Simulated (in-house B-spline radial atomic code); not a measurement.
# Np⁸³⁺: excited configurations

How much energy does it take to promote electrons of Np⁸³⁺ to other shells? Each configuration is solved by itself and compared with the reference.

Program: in-house B-spline radial atomic code version 1. Level of theory: Dirac-Hartree-Fock, average of configuration, Fermi nucleus, basis-set limit. These are calculated values, not measurements, unless marked.

## Step 1: The system

```
element       : neptunium (Z = 93)
charge        : +83
electrons     : 10
configuration : [He] 2s2 2p6
Hamiltonian   : Dirac-Coulomb
nucleus       : Fermi, rms radius 5.744 fm
```

The outer shells:

[He] 2s2 2p6
```
[He] core
2s [↑↓]
2p [↑↓][↑↓][↑↓]
```

The run's settings:

```ini
Z = 93
electrons = 10.0
configuration = [He] 2s2 2p6
hamiltonian = dirac
method = hf
spin_polarised = False
nucleus = fermi
rms_radius = 5.743554869145866
mass_number = 237
atomic_mass = 237.04817164
speed_of_light = 137.035999084
```

From the earlier run of the reference: total energy -18634.714294 hartree. Levels, eight at most:

```tsv
orbital	occupation	energy (eV)	<r> (bohr)
1s1/2	2	-128301.1	0.01343
2s1/2	2	-30798.9	0.05481
2p1/2	2	-30102.3	0.04430
2p3/2	4	-25924.4	0.05420
```

## Step 2: [He] 2s2 2p5 3d1

The run's settings:

```ini
Z = 93
electrons = 10.0
configuration = [He] 2s2 2p5 3d1
hamiltonian = dirac
method = hf
spin_polarised = False
nucleus = fermi
rms_radius = 5.743554869145866
mass_number = 237
atomic_mass = 237.04817164
speed_of_light = 137.035999084
```

## Step 3: Configuration [He] 2s2 2p5 5p1

Changes to the settings of step 2:

```diff
@@ -2,3 +2,3 @@
 electrons = 10.0
-configuration = [He] 2s2 2p5 3d1
+configuration = [He] 2s2 2p5 5p1
 hamiltonian = dirac
```

## Step 4: Run with [He] 2s1 2p6 4d1

Changes to the settings of step 3:

```diff
@@ -2,3 +2,3 @@
 electrons = 10.0
-configuration = [He] 2s2 2p5 5p1
+configuration = [He] 2s1 2p6 4d1
 hamiltonian = dirac
```

## Step 5: Configuration [He] 2s1 2p6 6f1

Changes to the settings of step 4:

```diff
@@ -2,3 +2,3 @@
 electrons = 10.0
-configuration = [He] 2s1 2p6 4d1
+configuration = [He] 2s1 2p6 6f1
 hamiltonian = dirac
```

## Step 6: [He] 2s2 2p5 6d1

Changes to the settings of step 5:

```diff
@@ -2,3 +2,3 @@
 electrons = 10.0
-configuration = [He] 2s1 2p6 6f1
+configuration = [He] 2s2 2p5 6d1
 hamiltonian = dirac
```

**Question.** How far above the reference does each configuration lie (order and size, in eV)?

As calculated:

| net move | configuration | energy above the reference (eV) | with Breit, QED, recoil (eV) | largest <r> (bohr) |
| --- | --- | --- | --- | --- |
| 2p → 3d | [He] 2s2 2p5 3d1 | 16320.5 | 16256.4 | 0.121 |
| 2p → 5p | [He] 2s2 2p5 5p1 | 23215.0 | 23147.8 | 0.413 |
| 2p → 6d | [He] 2s2 2p5 6d1 | 24583.4 | 24513.4 | 0.594 |
| 2s → 4d | [He] 2s1 2p6 4d1 | 24620.2 | 24519.3 | 0.243 |
| 2s → 6f | [He] 2s1 2p6 6f1 | 28099.6 | 27996.0 | 0.565 |

Quantum defects of the promoted electron, δ = n − ζ/√(−2ε) with ζ = 84 and ε its orbital energy in hartree:

| promotion | δ |
| --- | --- |
| 2p → 3d | 0.045 |
| 2p → 5p | 0.160 |
| 2p → 6d | 0.070 |
| 2s → 4d | 0.057 |
| 2s → 6f | 0.033 |

The energies run from 16320.5 eV (2p → 3d) to 28099.6 eV (2s → 6f). 1 of them lies more than 2 % above the ionisation threshold that Koopmans' theorem gives (25924.4 eV), where such states can decay by emitting an electron. Of those tabulated, the defect is largest for 5p (0.16) and least for 6f (0.03). Two partly filled shells share a symmetry and can mix in the average, which may lower the energy, for: 2p → 5p. These are averages over configurations, without correlation, not spectroscopic levels.

Cost: 6 timed runs behind this took 0.21 to 0.34 s of wall time each (median 0.3 s), on one thread (processor not recorded).
